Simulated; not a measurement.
# TeAs (Fm-3m): tuning --threads

Aim: find the choice of --threads that runs TeAs fastest, at PBE0. This setting moves, with any that are tied to it; all else stays.

Program: an electronic-structure code. These are calculated values, not measurements. Logs are shortened: lines on timing, memory, paths and dates and some standing lists are left out, and cuts for length are marked.

**1. The structure**

The structure is cubic, space group Fm-3m (No. 225). The conventional cell has a = 5.935 Å, b = 5.935 Å, c = 5.935 Å, α = 90.00°, β = 90.00°, γ = 90.00°. Around Te (site symmetry m-3m) lie 6 As at 2.97 Å. As (site symmetry m-3m) has 6 Te at 2.97 Å as nearest neighbours.

The cell comes from a database or a generator and needn't be the stable form of this composition.

**2. With --threads 56**

input.yaml

```yaml
crystal:
  lattice:
    - [0.0, 2.967667, 2.967667]
    - [2.967667, 0.0, 2.967667]
    - [2.967667, 2.967667, 0.0]
  atoms:
    - { symbol: Te, position: [0.5, 0.5, 0.5] }
    - { symbol: As, position: [0.0, 0.0, 0.0] }
hamiltonian:
  xc: pbe0
  pseudopotentials: { kind: nc }
kpoints:
  mp_grid: { grid: [4, 4, 4] }
scf:
  occupations: { method: cold, width: 0.1 }
output:
  forces: true
  stress: true
  eigenvalues: true
```

Potentials or basis: NC.

On the command line:

```
dft run input.yaml --threads 56 --pin off --max-ram 65536MiB --backend cpu --events-out ev --progress --plain --runs-dir out
```

It took 6 s on 56 threads of Arm Neoverse N1, host not shared; peak memory 2.4 GiB.

The run converged. Its results:

```
Free energy            : -5628.7605 eV
Pressure               : -3.0 GPa
Band gap on the k mesh : none (metal or under the smearing width)
```

**3. With --threads 32**

input.yaml is that of step 2.

Potentials or basis: NC.

On the command line:

```
dft run input.yaml --threads 32 --pin off --max-ram 65536MiB --backend cpu --events-out ev --progress --plain --runs-dir out
```

Wall time 7.5 s (32 threads of Arm Neoverse N1, host not shared); peak memory 2.2 GiB.

It converged, with:

```yaml
Free_energy: -5628.7605 eV
Pressure: -3.0 GPa
Band_gap_on_the_k_mesh: none (metal or under the smearing width)
```

**4. With --threads 16**

input.yaml is that of step 3.

On the command line:

```
dft run input.yaml --threads 16 --pin off --max-ram 65536MiB --backend cpu --events-out ev --progress --plain --runs-dir out
```

Run time: 12 s. Hardware: 16 threads of Arm Neoverse N1, host not shared; peak memory 2 GiB.

It converged, with:

```
Free energy            : -5628.7605 eV
Pressure               : -3.0 GPa
Band gap on the k mesh : none (metal or under the smearing width)
```

**5. With --threads 8**

input.yaml is that of step 4.

On the command line:

```
dft run input.yaml --threads 8 --pin off --max-ram 65536MiB --backend cpu --events-out ev --progress --plain --runs-dir out
```

Run time: 22 s. Hardware: 8 threads of Arm Neoverse N1, host not shared; peak memory 1.9 GiB.

The run converged. Its results:

```yaml
Free_energy: -5628.7605 eV
Pressure: -3.0 GPa
Band_gap_on_the_k_mesh: none (metal or under the smearing width)
```

**6. With --threads 4**

input.yaml is that of step 5.

Potentials or basis: NC.

On the command line:

```
dft run input.yaml --threads 4 --pin off --max-ram 65536MiB --backend cpu --events-out ev --progress --plain --runs-dir out
```

It took 41 s on 4 threads of Arm Neoverse N1, host not shared; peak memory 1.8 GiB.

It converged, with:

```yaml
Free_energy: -5628.7605 eV
Pressure: -3.0 GPa
Band_gap_on_the_k_mesh: none (metal or under the smearing width)
```

**7. With --threads 2**

input.yaml is that of step 6.

On the command line:

```
dft run input.yaml --threads 2 --pin off --max-ram 65536MiB --backend cpu --events-out ev --progress --plain --runs-dir out
```

It took 71 s on 2 threads of Arm Neoverse N1, host not shared; peak memory 1.8 GiB.

It converged, with:

```yaml
Free_energy: -5628.7605 eV
Pressure: -3.0 GPa
Band_gap_on_the_k_mesh: none (metal or under the smearing width)
```

**8. With --threads 1**

input.yaml is that of step 7.

Potentials or basis: NC.

On the command line:

```
dft run input.yaml --threads 1 --pin off --max-ram 65536MiB --backend cpu --events-out ev --progress --plain --runs-dir out
```

What it wrote:

```text
Warning: output.stress: scf.convergence.dr2_threshold = 1e-7 eV (the SCF's general default) is looser than the 2e-10 eV advised for a printed stress (1e-10 eV for each atom of the cell: 2). What an SCF threshold leaves in a stress goes as its square root, and in the free energy as the threshold itself, and one threshold admits the most on a small cell: of the crystals measured, under no hybrid functional and no lock of the moments, on runs that ended without the residual-converged pass, on stresses that held no estimate of that error, the worst erred by over 100 MPa in a component at 1e-7 eV an atom and by under 5 at 1e-10. Set scf.convergence.dr2_threshold to 2e-10 eV or tighter. The threshold is an SCF's pass mark: one that does not reach it within its budget of iterations ends unconverged, or closes short of it on a stop that the run arms, and scf.convergence.dr2_threshold's page says what that costs each kind of run
Warning: output.stress: scf.exx.energy_threshold = 1e-6 eV is looser than the 2e-8 eV advised for a stress under a hybrid functional (1e-8 eV for each atom of the cell: 2). Every SCF of the exchange loop can meet its threshold on dr2 while the loop round them stops early: no threshold on dr2 bounds what that leaves in the stress. Set scf.exx.energy_threshold to 2e-8 eV or tighter. The threshold is the loop's pass mark: a loop that does not reach it within its budget of cycles ends unconverged, and scf.exx.energy_threshold's page has the law
Warning: RAYON_NUM_THREADS=56 ignored (pool sized by the plan → 1); use --threads N
Engine: dft, aarch64-unknown-linux-gnu
Pseudopotentials: kind: nc
Pseudopotential: Te, nc, valence charge 16, recommended cutoff 1120 eV (normal), Te.nc.paw
Pseudopotential: As, nc, valence charge 15, recommended cutoff 1142.878222 eV (normal), As.nc.paw
Functional definition: PBE0
  parameter a = 0.25
  parameter kappa = 0.804
  parameter beta = 0.06672455060314922
  exchange = (1 - a)*pbe_x(kappa = kappa, mu = beta*pi^2/3) + a*exact_x
  correlation = pbe_c(beta = beta)
Crystal: 2 atoms, lattice volume = 52.273 Å³
Basis set: ecut = 1142.878222 eV, 4621 PW (Γ), exchange–correlation on 96×96×96 points (8 copies of the dense FFT grid, shifted against one another)
Bands: 20, of which v1, the nominal top of the filled ones, is band 16 counted from 1 (15 counted from 0)
Symmetry: 48 space group operations
Space group: Fm-3m (ITA 225), of the structure as read, at distance tolerance 3.7e-5 Å
k-points: 8 of 64
Non-local potential: Te, projectors of the file, l = 0: 3, l = 1: 3, l = 2: 2, l = 3: 2
Non-local potential: As, projectors of the file, l = 0: 2, l = 1: 2, l = 2: 2
Initial density: superposition of atomic densities (chi_scale 0.1, normalization cell, long waves kept (reshape's long-wave potential 0.00 eV rms))
Initial wavefunctions: pseudopotential atomic-orbital guess
Functional: x = pbe(κ = 0.804, μ = 0.2195149727645171), c = pbe(β = 0.06672455060314922), warm-up for x = 0.75 pbe(κ = 0.804, μ = 0.2195149727645171) + 0.25 exact, c = pbe(β = 0.06672455060314922)
iter 1 solved again at ethr=2.13e-4 eV; its pass at ethr=1.00e-1 eV (dr2=6.61e-2 eV) is discarded
SCF iter   1: F=—  HF=-5849.580484 eV  |F-HF|=—  |Δ(HF+E_count)|=         —  Δρ=1.31e-2  dr2=6.49e-2  ethr=2.13e-4  ⟨swp⟩=6.5  Hψ=1080  notcnv=0  reapply=1
preconditioner: auto → none  [insulator: Δε(μ)=0.625 eV  Ē_g=10.123 eV  σ=0.100 eV  W_gap=0.83  n_scr=14 (ndim 8)  ℏωp=17.0 eV  f_vac=0.000  D(μ)=1.54/eV (n_scr^D=14)]
SCF iter   2: F=—  HF=-5849.583300 eV  |F-HF|=—  |Δ(HF+E_count)|=   2.82e-3  S|Δr|=    0.00e0  Δρ=6.32e-3  dr2=1.46e-2  ethr=2.09e-4  ⟨swp⟩=2.0  Hψ=286  notcnv=0
SCF iter   3: F=—  HF=-5849.586602 eV  |F-HF|=—  |Δ(HF+E_count)|=   3.30e-3  S|Δr|=    0.00e0  Δρ=1.50e-3  dr2=2.32e-3  ethr=4.72e-5  ⟨swp⟩=2.9  Hψ=311  notcnv=0
iter 4 solved again at ethr=3.38e-7 eV; its pass at ethr=7.48e-6 eV (dr2=1.05e-4 eV) is discarded
SCF iter   4: F=—  HF=-5849.585890 eV  |F-HF|=—  |Δ(HF+E_count)|=   7.12e-4  S|Δr|=    0.00e0  Δρ=5.85e-4  dr2=1.08e-4  ethr=3.38e-7  ⟨swp⟩=3.2  Hψ=632  notcnv=0
SCF iter   5: F=—  HF=-5849.585860 eV  |F-HF|=—  |Δ(HF+E_count)|=   3.06e-5  S|Δr|=    0.00e0  Δρ=6.19e-5  dr2=7.21e-7  ethr=3.38e-7  ⟨swp⟩=2.9  Hψ=305  notcnv=0
SCF iter   6: F=—  HF=-5849.585860 eV  |F-HF|=—  |Δ(HF+E_count)|=   8.76e-7  S|Δr|=    0.00e0  Δρ=1.61e-5  dr2=3.29e-8  ethr=2.32e-9  ⟨swp⟩=4.5  Hψ=492  notcnv=0
SCF iter   7: F=—  HF=-5849.585860 eV  |F-HF|=—  |Δ(HF+E_count)|=   2.73e-8  S|Δr|=    0.00e0  Δρ=3.91e-6  dr2=3.03e-9  ethr=1.06e-10  ⟨swp⟩=3.2  Hψ=412  notcnv=0
[... 27 lines left out ...]
SCF iter   7: F=—  HF=-5628.760469 eV  |F-HF|=—  |Δ(HF+E_count)|=   2.24e-8  S|Δr|=    0.00e0  Δρ=7.03e-7  dr2=3.43e-7  ethr=7.86e-11  ⟨swp⟩=3.4  Hψ=331  notcnv=0
SCF iter   8: F=—  HF=-5628.760470 eV  |F-HF|=—  |Δ(HF+E_count)|=   1.01e-6  S|Δr|=    0.00e0  Δρ=1.71e-5  dr2=3.72e-7  ethr=1.00e-12  ⟨swp⟩=5.9  Hψ=608  notcnv=0
SCF iter   9: F=—  HF=-5628.760470 eV  |F-HF|=—  |Δ(HF+E_count)|=   1.04e-7  S|Δr|=    0.00e0  Δρ=6.22e-7  dr2=2.34e-8  ethr=1.00e-12  ⟨swp⟩=6.0  Hψ=548  notcnv=0
Mixer restart at iter 9: flushing history
SCF iter  10: F=—  HF=-5628.760470 eV  |F-HF|=—  |Δ(HF+E_count)|=   6.28e-8  S|Δr|=    0.00e0  Δρ=4.12e-6  dr2=2.26e-8  ethr=1.00e-12  ⟨swp⟩=4.4  Hψ=481  notcnv=0
SCF iter  11: F=—  HF=-5628.760470 eV  |F-HF|=—  |Δ(HF+E_count)|=   4.87e-9  S|Δr|=    0.00e0  Δρ=3.56e-6  dr2=1.68e-8  ethr=1.00e-12  ⟨swp⟩=5.1  Hψ=514  notcnv=0
SCF iter  12: F=-5628.760470 eV  HF=-5628.760470 eV  |F-HF|=1.29e-10  |Δ(HF+E_count)|=   6.70e-9  S|Δr|=    0.00e0  Δρ=4.88e-7  dr2=2.85e-10  ethr=1.00e-12  ⟨swp⟩=4.1  Hψ=455  notcnv=0
SCF 3 converged in 12 iterations: F = -5628.760470 eV  dr2 = 2.85e-10
  Residual-converged pass: ⟨swp⟩=2.2  Hψ=277  notcnv=0  max |occ|·‖R‖ = 2.2e-6 eV (tolerance 2.4e-6 eV)  dr2=2.87e-10  max |Δocc| = 1.5e-14
hybrid outer 2: dexx = +1.007e-5 eV, tail = 1.64e-7 eV, Δε = 6.49e-3 eV (about 1.69e-4 eV left of the loop's levels)
Exchange kernel: α = 0.2500, full range, Wigner–Seitz truncation, v(0) = 7754.4164 eV·Å³, q-mesh 4×4×4, nearest image of the exchange supercell L = 16.79 Å, pair-density grid 30×30×30 (sized by the pseudopotential files, 40×40×40 at the most), exact exchange by density-matrix convolution
Frozen-core exchange: scaled_semilocal
SCF iter   1: F=—  HF=-5628.760473 eV  |F-HF|=—  |Δ(HF+E_count)|=         —  Δρ=1.36e-5  dr2=5.15e-8  ethr=2.65e-9  ⟨swp⟩=4.5  Hψ=393  notcnv=0
preconditioner: auto → none  [insulator: Δε(μ)=1.276 eV  Ē_g=12.052 eV  σ=0.100 eV  W_gap=0.83  n_scr=14 (ndim 8)  ℏωp=17.0 eV  f_vac=0.007  D(μ)=1.54/eV (n_scr^D=14)]
SCF iter   2: F=-5628.760473 eV  HF=-5628.760473 eV  |F-HF|=2.33e-9  |Δ(HF+E_count)|=   1.46e-8  S|Δr|=    0.00e0  Δρ=5.56e-6  dr2=3.50e-9  ethr=1.49e-10  ⟨swp⟩=3.1  Hψ=313  notcnv=0  defer=1
SCF 4 converged in 2 iterations: F = -5628.760473 eV  dr2 = 3.50e-9
  Residual-converged pass: ⟨swp⟩=4.0  Hψ=432  notcnv=0  max |occ|·‖R‖ = 2.1e-6 eV (tolerance 2.4e-6 eV)  dr2=3.09e-9  max |Δocc| = 2.4e-18
hybrid outer 3: dexx = +9.219e-9 eV, tail = 7.22e-9 eV, Δε = 2.50e-4 eV (about 5.38e-5 eV left of the loop's levels), ΔF = 6.73e-29 eV/Å (tail 3.48e-29)
hybrid SCF converged: 3 outer / 21 inner (+8 warm-up), last move |dexx| = 9.22e-9 eV, tail = 7.22e-9 eV
Stability not checked: this state was not tested for a lower state beside it, because the functional holds exact exchange (a hybrid, or Hartree-Fock), whose exchange loop this test does not read (fock_operator; see scf.lower_state_search)
Free energy (F): -5628.760473 eV
Frozen-core exchange: scaled_semilocal
Harris-Foulkes:  -5628.760473 eV  (|F-HF|=2.33e-9)
Internal energy: -5628.755752 eV  (E = F + TS)
E sigma→0 (E₀):  -5628.758899 eV
Entropy (-TS):   -0.004721 eV (-2.360 meV/atom)
Fermi energy:    11.014125 eV
--- Per-component energies (eV) ---
  E_band       = -510.190941
  E_kinetic    = 3763.080351
  E_local      = -4384.243500  (includes V_loc(G=0)·N_el)
  E_nonlocal   = -2048.906211
  E_hartree    = 1516.366649
  E_xc         = -1057.718163
  E_vxc        = -657.503798  (∫ρ·V_xc dr)
  E_exx        = -107.676560  (= α·E_x^exact, valence–valence)
  E_ewald      = -3309.658319
  E_smearing   = -0.004721  (= −TS)
  E_closure    = 0.000003  (closes the sum)
  Σ components = -5628.760473   (vs F -5628.760473, Δ=0.00e0)
--- Forces (eV/Å), atoms counted from 1 ---
  atom   1  Te     0.00000000    -0.00000000     0.00000000
  atom   2  As    -0.00000000     0.00000000    -0.00000000
  max |Σ_I F_I| component: 9.72e-28 eV/Å
--- Stress (GPa, compression-positive) ---
       -2.990220      -0.000000      -0.000000
       -0.000000      -2.990220       0.000000
        0.000000       0.000000      -2.990220
  P = ⅓ Tr σ = -2.9902 GPa (-29.902 kbar)
--- Band table (eV; the first three rows and the last of 8) ---
  k-point 0: bands = ["-28.1439", "-28.1439", "-28.1405", "-28.1405", "-28.1405", "-26.6339", "-26.6339", "-26.6329", "-26.6329", "-26.6329", "-5.7454", "2.4596", "7.0968", "7.0968", "7.0968", "13.6287", "13.6287", "13.6287", "16.4352", "16.4352"]
  k-point 1: bands = ["-28.1428", "-28.1428", "-28.1399", "-28.1393", "-28.1393", "-26.6362", "-26.6362", "-26.6330", "-26.6330", "-26.6330", "-4.9911", "0.3116", "7.3402", "7.3402", "8.0951", "11.4045", "11.4045", "11.8111", "16.8168", "17.8768"]
  k-point 2: bands = ["-28.1416", "-28.1416", "-28.1391", "-28.1375", "-28.1375", "-26.6376", "-26.6376", "-26.6331", "-26.6331", "-26.6330", "-3.0179", "-2.6087", "8.3413", "8.3413", "8.7503", "8.7503", "8.8770", "9.7807", "19.9555", "20.5018"]
  k-point 7: bands = ["-28.1430", "-28.1410", "-28.1389", "-28.1389", "-28.1363", "-26.6372", "-26.6364", "-26.6329", "-26.6329", "-26.6324", "-2.3857", "-1.9514", "3.6752", "3.6752", "8.9954", "9.5108", "16.2219", "16.2219", "16.9037", "16.9037"]
```

Run time: 2.5 min. Hardware: 1 thread of Arm Neoverse N1, host not shared; peak memory 1.8 GiB.

What came out:

```yaml
Free_energy: -5628.7605 eV
Pressure: -3.0 GPa
Band_gap_on_the_k_mesh: none (metal or under the smearing width)
```

**9. Result**

```tsv
--threads	energy less the last converged row (meV/atom)	SCF cycles	wall time (s)	peak memory (GiB)
56	0.00	26	6	2.4
32	0.00	28	7.5	2.2
16	0.00	29	12	2
8	0.00	29	22	1.9
4	0.00	29	41	1.8
2	0.00	26	71	1.8
1	0.00	29	150	1.8
```

Fastest here: 56 (6 s); slowest of those that converged: 1 (150 s). These are single runs, one after another on one machine, so differences under about a fifth mean little.

Caveats: all runs use coarse meshes; the potentials were made for another functional, which shifts forces and pressure; the thresholds are loose for stress.
